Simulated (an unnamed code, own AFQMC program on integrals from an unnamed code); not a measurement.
**SiGeH3F (triplet): quantum Monte Carlo beside coupled cluster as a fragment species, def2-TZVP**

How near does AFQMC come to the top of the ladder for SiGeH3F (triplet)?

The runs use the unnamed code, Gaussian basis, and an in-house AFQMC program on its integrals; all values are calculated; def2-TZVP, frozen cores.

The runs, in order: PBE (unrestricted); CCSD(T) on UHF; r2SCAN (unrestricted); CCSD(T) on UHF; PBE0 (unrestricted); B3LYP (unrestricted); CCSD(T) on UHF; wB97M-V (unrestricted); B2PLYP (unrestricted); Phaseless AFQMC, CISD trial on UHF.

## (1) What is computed

The geometry is a PBE0/def2-SVP stationary point (not a proven minimum). No spin-orbit coupling is included. The filled d shell of Ge may be among the frozen orbitals whatever the setting's name suggests; the logs give the count.

6 atoms, charge 0, spin multiplicity 3.

Atoms are counted from 1 here; the program's logs count them from 0.

Bond lengths: Ge1–F2 1.759 Å, Ge1–Si3 2.418 Å, Si3–H4 1.491 Å, Si3–H5 1.494 Å, Si3–H6 1.494 Å. Angles: F2–Ge1–Si3 113.4°, Ge1–Si3–H4 102.0°, Ge1–Si3–H5 111.2°, Ge1–Si3–H6 111.2°, H4–Si3–H5 111.1°, H4–Si3–H6 111.1°, H5–Si3–H6 110.0°.

Geometry (Å):

```xyz
6

Ge    0.90042    0.14067    0.86654
F     2.10346   -1.12648    1.06748
Si   -1.08545   -0.59492   -0.30052
H    -1.90961    0.64768   -0.32611
H    -0.76008   -1.05406   -1.68416
H    -1.77915   -1.68479    0.44927
```

## (2) PBE (unrestricted)

in.yaml reads:

```yaml
crystal:
  periodic: [false, false, false]
  atoms:
    - {symbol: Ge, position_ang: [0.900421, 0.140670, 0.866541]}
    - {symbol: F, position_ang: [2.103461, -1.126480, 1.067484]}
    - {symbol: Si, position_ang: [-1.085447, -0.594922, -0.300520]}
    - {symbol: H, position_ang: [-1.909608, 0.647684, -0.326113]}
    - {symbol: H, position_ang: [-0.760081, -1.054057, -1.684160]}
    - {symbol: H, position_ang: [-1.779147, -1.684794, 0.449268]}
basis:
  gaussian: {orbitals: def2-TZVP}
magnetization: {spin_polarized: true, initial_magnetization: 2}
hamiltonian: {xc: {name: PBE}}
output: {orbitals: {seedname: orbitals}}
```

The run is started by

```bash
dft run in.yaml --threads 1 --pin off --events-out ev --progress --plain --max-ram 5120MiB --backend cpu
```

Standard output:

```text
Functional definition: PBE
  name "PBE"
  cite "Perdew, Burke & Ernzerhof, Phys. Rev. Lett. 77, 3865 (1996) doi:10.1103/PhysRevLett.77.3865"
  parent pbe
  parameter kappa = 0.804
  parameter beta = 0.06672455060314922
  exchange = pbe_x(kappa = kappa, mu = beta*pi^2/3)
  correlation = pbe_c(beta = beta)
898 factors; their error is unknown
mean field evaluation 1: about -67143.4531 eV, gradient 3.1e1 eV
mean field evaluation 2: about -67108.7994 eV, gradient 1.1e2 eV
mean field evaluation 4: about -67146.4762 eV, gradient 7.4e0 eV
mean field evaluation 8: about -67146.7095 eV, gradient 1.3e-1 eV
mean field evaluation 16: about -67146.6921 eV, gradient 7.7e-5 eV
mean field -67146.69213463 eV, -2467.5954222851 hartree, gradient 1.9e-5 eV, S^2 2.002684; 0 other end points of the search recorded, 0 dependent functions left out
reference -67146.69217290 eV, -2467.5954236914 hartree; 30, 28 occupied and 104, 106 virtual orbitals, 898 factors
Total energy: -67146.69217290 eV, -2467.5954236914 hartree
```

Run time: 3.1 s. Hardware: 1 thread of AMD EPYC 7R13 (Zen 3), shared host; peak memory 3.9 GiB.

From the report: ⟨S²⟩ of the determinant 2.003 (pure triplet: 2.00).

## (3) CCSD(T) on UHF

Edit in.yaml of step 2 so:

```diff
@@ -12,3 +12,2 @@
 magnetization: {spin_polarized: true, initial_magnetization: 2}
-hamiltonian: {xc: {name: PBE}}
-output: {orbitals: {seedname: orbitals}}
+correlation: {method: ccsd_t, electrons: outside_noble_gas, hamiltonian_folder: ham}
```

The run is started by

```bash
dft run in.yaml --threads 1 --pin off --events-out ev --progress --plain --max-ram 15360MiB --backend cuda --devices 0, --max-vram 18GiB
```

Standard output:

```text
Functional definition: HF
  name "HF"
  cite "Fock, Z. Phys. 61, 126 (1930) doi:10.1007/BF01340294"
  parent pbe
  exchange = exact_x
  correlation = 0
902 factors; integrals over basis functions are off by at most 9.3e-4 eV
mean field evaluation 1: about -67087.6575 eV, gradient 2.1e1 eV
mean field evaluation 2: about -67087.6689 eV, gradient 2.1e1 eV
mean field evaluation 4: about -67090.1282 eV, gradient 2.7e0 eV
mean field evaluation 8: about -67090.2970 eV, gradient 1.5e-1 eV
mean field evaluation 16: about -67087.6576 eV, gradient 2.1e1 eV
mean field evaluation 32: about -67087.0129 eV, gradient 3.0e-2 eV
mean field evaluation 64: about -67086.9947 eV, gradient 1.5e-1 eV
mean field -67090.29769696 eV, -2465.5229649261 hartree, gradient 2.8e-6 eV, S^2 2.014617; 1 other end points of the search recorded, 0 dependent functions left out
determinant -67090.29769696 eV, -2465.5229649261 hartree, with singles and doubles -67103.33044928 eV, -2466.0019097401 hartree
determinant -67087.01297787 eV, -2465.4022537262 hartree, with singles and doubles -67100.38011979 eV, -2465.8934871309 hartree
20 core orbitals not correlated: weight in the atoms' cores, before any rotation towards them, 0.933 or more for the frozen orbitals, at most 0.066 for the correlated occupied ones
reference -67090.29769696 eV, -2465.5229649261 hartree; 10, 8 occupied and 104, 106 virtual orbitals, 902 factors
second order -12.06494237 eV of doubles, -0.00000000 eV of singles
cycle   1  -12.96472307 eV  change    -1.2e0 eV  update   2.4e-2
cycle   2  -12.98857504 eV  change   -2.4e-2 eV  update   6.6e-3
cycle   3  -12.99056889 eV  change   -2.0e-3 eV  update   3.3e-3
cycle   4  -12.99252679 eV  change   -2.0e-3 eV  update   1.7e-3
cycle   5  -12.99358361 eV  change   -1.1e-3 eV  update   8.6e-4
cycle   6  -12.99394758 eV  change   -3.6e-4 eV  update   3.9e-4
cycle   7  -12.99404554 eV  change   -9.8e-5 eV  update   1.4e-4
cycle   8  -12.99402631 eV  change    1.9e-5 eV  update   6.1e-5
cycle   9  -12.99400033 eV  change    2.6e-5 eV  update   2.4e-5
cycle  10  -12.99399184 eV  change    8.5e-6 eV  update   1.0e-5
perturbative correction -0.42862686 eV, -0.0157517466 hartree
Total energy: -67103.72031566 eV, -2466.0162370651 hartree
```

Wall time 7 s (1 × NVIDIA H100 80GB HBM3 with 1 thread of AMD EPYC 7R13 (Zen 3), shared host); peak host memory 3.9 GiB.

From the report: ⟨S²⟩ of the determinant 2.015 (pure triplet: 2.00); correlation -13.4226 eV; T1 0.019; largest double amplitude 0.03.

This run also writes the integrals to the folder ham.

## (4) r2SCAN (unrestricted)

Edit in.yaml of step 3 so:

```diff
@@ -12,2 +12,2 @@
 magnetization: {spin_polarized: true, initial_magnetization: 2}
-correlation: {method: ccsd_t, electrons: outside_noble_gas, hamiltonian_folder: ham}
+hamiltonian: {xc: {name: r2SCAN}}
```

The run is started by

```bash
dft run in.yaml --threads 1 --pin off --events-out ev --progress --plain --max-ram 5120MiB --backend cpu
```

Standard output:

```text
Functional definition: r2SCAN
  name "r2SCAN"
  cite "Furness, Kaplan, Ning, Perdew & Sun, J. Phys. Chem. Lett. 11, 8208 (2020) doi:10.1021/acs.jpclett.0c02405"
  cite "Furness, Kaplan, Ning, Perdew & Sun, J. Phys. Chem. Lett. 11, 9248 (2020) doi:10.1021/acs.jpclett.0c03077"
  parent r2scan
  parameter k0 = 0.174
  parameter k1 = 0.065
  parameter a1 = 4.9479
  exchange = r2scan_x(k0 = k0, k1 = k1, a1 = a1)
  correlation = r2scan_c
898 factors; their error is unknown
mean field evaluation 1: about -67157.2295 eV, gradient 2.8e1 eV
mean field evaluation 2: about -67135.3263 eV, gradient 8.6e1 eV
mean field evaluation 4: about -67159.7799 eV, gradient 5.7e0 eV
mean field evaluation 8: about -67159.9225 eV, gradient 1.4e-1 eV
mean field evaluation 16: about -67159.9051 eV, gradient 9.0e-5 eV
mean field -67159.90511217 eV, -2468.0809902534 hartree, gradient 3.6e-5 eV, S^2 2.006969; 0 other end points of the search recorded, 0 dependent functions left out
reference -67159.90512558 eV, -2468.0809907463 hartree; 30, 28 occupied and 104, 106 virtual orbitals, 898 factors
Total energy: -67159.90512558 eV, -2468.0809907463 hartree
```

Run time: 7 s. Hardware: 1 thread of AMD EPYC 7R13 (Zen 3), shared host; peak memory 3.9 GiB.

From the report: ⟨S²⟩ of the determinant 2.007 (pure triplet: 2.00).

## (5) CCSD(T) on UHF

Edit in.yaml of step 4 so:

```diff
@@ -10,4 +10,4 @@
 basis:
-  gaussian: {orbitals: def2-TZVP}
+  gaussian: {orbitals: def2-TZVPP}
 magnetization: {spin_polarized: true, initial_magnetization: 2}
-hamiltonian: {xc: {name: r2SCAN}}
+correlation: {method: ccsd_t, electrons: outside_noble_gas}
```

The run is started by

```bash
dft run in.yaml --threads 1 --pin off --events-out ev --progress --plain --max-ram 15360MiB --backend cuda --devices 0, --max-vram 18GiB
```

Standard output:

```text
Functional definition: HF
  name "HF"
  cite "Fock, Z. Phys. 61, 126 (1930) doi:10.1007/BF01340294"
  parent pbe
  exchange = exact_x
  correlation = 0
1001 factors; integrals over basis functions are off by at most 9.9e-4 eV
mean field evaluation 1: about -67087.6752 eV, gradient 2.1e1 eV
mean field evaluation 2: about -67087.6809 eV, gradient 2.1e1 eV
mean field evaluation 4: about -67090.1421 eV, gradient 2.7e0 eV
mean field evaluation 8: about -67090.3106 eV, gradient 1.6e-1 eV
mean field evaluation 16: about -67090.1358 eV, gradient 2.7e0 eV
mean field evaluation 32: about -67087.0277 eV, gradient 1.7e-2 eV
mean field evaluation 64: about -67087.0190 eV, gradient 7.5e-2 eV
mean field -67090.31166197 eV, -2465.5234781310 hartree, gradient 6.5e-6 eV, S^2 2.014740; 1 other end points of the search recorded, 0 dependent functions left out
determinant -67090.31166197 eV, -2465.5234781310 hartree, with singles and doubles -67103.63287297 eV, -2466.0130236056 hartree
determinant -67087.02772319 eV, -2465.4027956064 hartree, with singles and doubles -67100.68812439 eV, -2465.9048060913 hartree
20 core orbitals not correlated: weight in the atoms' cores, before any rotation towards them, 0.933 or more for the frozen orbitals, at most 0.066 for the correlated occupied ones
reference -67090.31166197 eV, -2465.5234781310 hartree; 10, 8 occupied and 133, 135 virtual orbitals, 1001 factors
second order -12.32949701 eV of doubles, -0.00000000 eV of singles
cycle   1  -13.19213179 eV  change    -1.3e0 eV  update   2.5e-2
cycle   2  -13.21646665 eV  change   -2.4e-2 eV  update   6.8e-3
cycle   3  -13.21869036 eV  change   -2.2e-3 eV  update   3.4e-3
cycle   4  -13.22071324 eV  change   -2.0e-3 eV  update   1.8e-3
cycle   5  -13.22180635 eV  change   -1.1e-3 eV  update   9.0e-4
cycle   6  -13.22216692 eV  change   -3.6e-4 eV  update   3.9e-4
cycle   7  -13.22227440 eV  change   -1.1e-4 eV  update   1.5e-4
cycle   8  -13.22225665 eV  change    1.8e-5 eV  update   6.4e-5
cycle   9  -13.22222897 eV  change    2.8e-5 eV  update   2.5e-5
cycle  10  -13.22222110 eV  change    7.9e-6 eV  update   1.1e-5
perturbative correction -0.43842350 eV, -0.0161117664 hartree
Total energy: -67103.97230658 eV, -2466.0254975606 hartree
```

Wall time 6.5 s (1 × NVIDIA H100 80GB HBM3 with 1 thread of AMD EPYC 7R13 (Zen 3), shared host); peak host memory 3.9 GiB.

From the report: ⟨S²⟩ of the determinant 2.015 (pure triplet: 2.00); correlation -13.6606 eV; T1 0.019; largest double amplitude 0.03.

## (6) PBE0 (unrestricted)

Edit in.yaml of step 5 so:

```diff
@@ -10,4 +10,5 @@
 basis:
-  gaussian: {orbitals: def2-TZVPP}
+  gaussian: {orbitals: def2-TZVP}
 magnetization: {spin_polarized: true, initial_magnetization: 2}
-correlation: {method: ccsd_t, electrons: outside_noble_gas}
+hamiltonian: {xc: {name: PBE0}}
+output: {orbitals: {seedname: orbitals}}
```

The run is started by

```bash
dft run in.yaml --threads 1 --pin off --events-out ev --progress --plain --max-ram 5120MiB --backend cpu
```

Standard output:

```text
Functional definition: PBE0
  name "PBE0"
  cite "Adamo & Barone, J. Chem. Phys. 110, 6158 (1999) doi:10.1063/1.478522"
  cite "Perdew, Burke & Ernzerhof, Phys. Rev. Lett. 77, 3865 (1996) doi:10.1103/PhysRevLett.77.3865"
  parent pbe
  parameter a = 0.25
  parameter kappa = 0.804
  parameter beta = 0.06672455060314922
  exchange = (1 - a)*pbe_x(kappa = kappa, mu = beta*pi^2/3) + a*exact_x
  correlation = pbe_c(beta = beta)
957 factors; their error is unknown
mean field evaluation 1: about -67146.2435 eV, gradient 2.6e1 eV
mean field evaluation 2: about -67138.4285 eV, gradient 5.8e1 eV
mean field evaluation 4: about -67148.5235 eV, gradient 2.7e0 eV
mean field evaluation 8: about -67148.5520 eV, gradient 7.3e-2 eV
mean field evaluation 16: about -67148.8689 eV, gradient 1.5e-4 eV
mean field -67148.86889028 eV, -2467.6754165797 hartree, gradient 5.8e-5 eV, S^2 2.004547; 0 other end points of the search recorded, 0 dependent functions left out
reference -67148.86891932 eV, -2467.6754176470 hartree; 30, 28 occupied and 104, 106 virtual orbitals, 957 factors
Total energy: -67148.86891932 eV, -2467.6754176470 hartree
```

Run time: 4.6 s. Hardware: 1 thread of AMD EPYC 7R13 (Zen 3), shared host; peak memory 3.9 GiB.

From the report: ⟨S²⟩ of the determinant 2.005 (pure triplet: 2.00).

## (7) B3LYP (unrestricted)

Edit in.yaml of step 6 so:

```diff
@@ -12,3 +12,2 @@
 magnetization: {spin_polarized: true, initial_magnetization: 2}
-hamiltonian: {xc: {name: PBE0}}
-output: {orbitals: {seedname: orbitals}}
+hamiltonian: {xc: {name: B3LYP}}
```

Launched as before.

Standard output:

```text
Functional definition: B3LYP
  name "B3LYP"
  cite "Stephens, Devlin, Chabalowski & Frisch, J. Phys. Chem. 98, 11623 (1994) doi:10.1021/j100096a001"
  cite "Becke, Phys. Rev. A 38, 3098 (1988) doi:10.1103/PhysRevA.38.3098"
  cite "Lee, Yang & Parr, Phys. Rev. B 37, 785 (1988) doi:10.1103/PhysRevB.37.785"
  cite "Vosko, Wilk & Nusair, Can. J. Phys. 58, 1200 (1980) doi:10.1139/p80-159"
  parameter a0 = 0.2
  parameter ax = 0.72
  parameter ac = 0.81
  exchange = (1 - a0 - ax)*slater_x + ax*b88_x + a0*exact_x
  correlation = (1 - ac)*vwn_rpa_c + ac*lyp_c
938 factors; their error is unknown
mean field evaluation 1: about -67160.9865 eV, gradient 2.9e1 eV
mean field evaluation 2: about -67147.5940 eV, gradient 7.2e1 eV
mean field evaluation 4: about -67163.5965 eV, gradient 3.8e0 eV
mean field evaluation 8: about -67163.6467 eV, gradient 7.4e-2 eV
mean field evaluation 16: about -67163.8964 eV, gradient 3.4e-5 eV
mean field -67163.89642933 eV, -2468.2276684537 hartree, gradient 3.4e-5 eV, S^2 2.003282; 0 other end points of the search recorded, 0 dependent functions left out
reference -67163.89666526 eV, -2468.2276771241 hartree; 30, 28 occupied and 104, 106 virtual orbitals, 938 factors
Total energy: -67163.89666526 eV, -2468.2276771241 hartree
```

Wall time 4.5 s (1 thread of AMD EPYC 7R13 (Zen 3), shared host); peak memory 3.9 GiB.

From the report: ⟨S²⟩ of the determinant 2.003 (pure triplet: 2.00).

(Continued in part 2 of 2.)
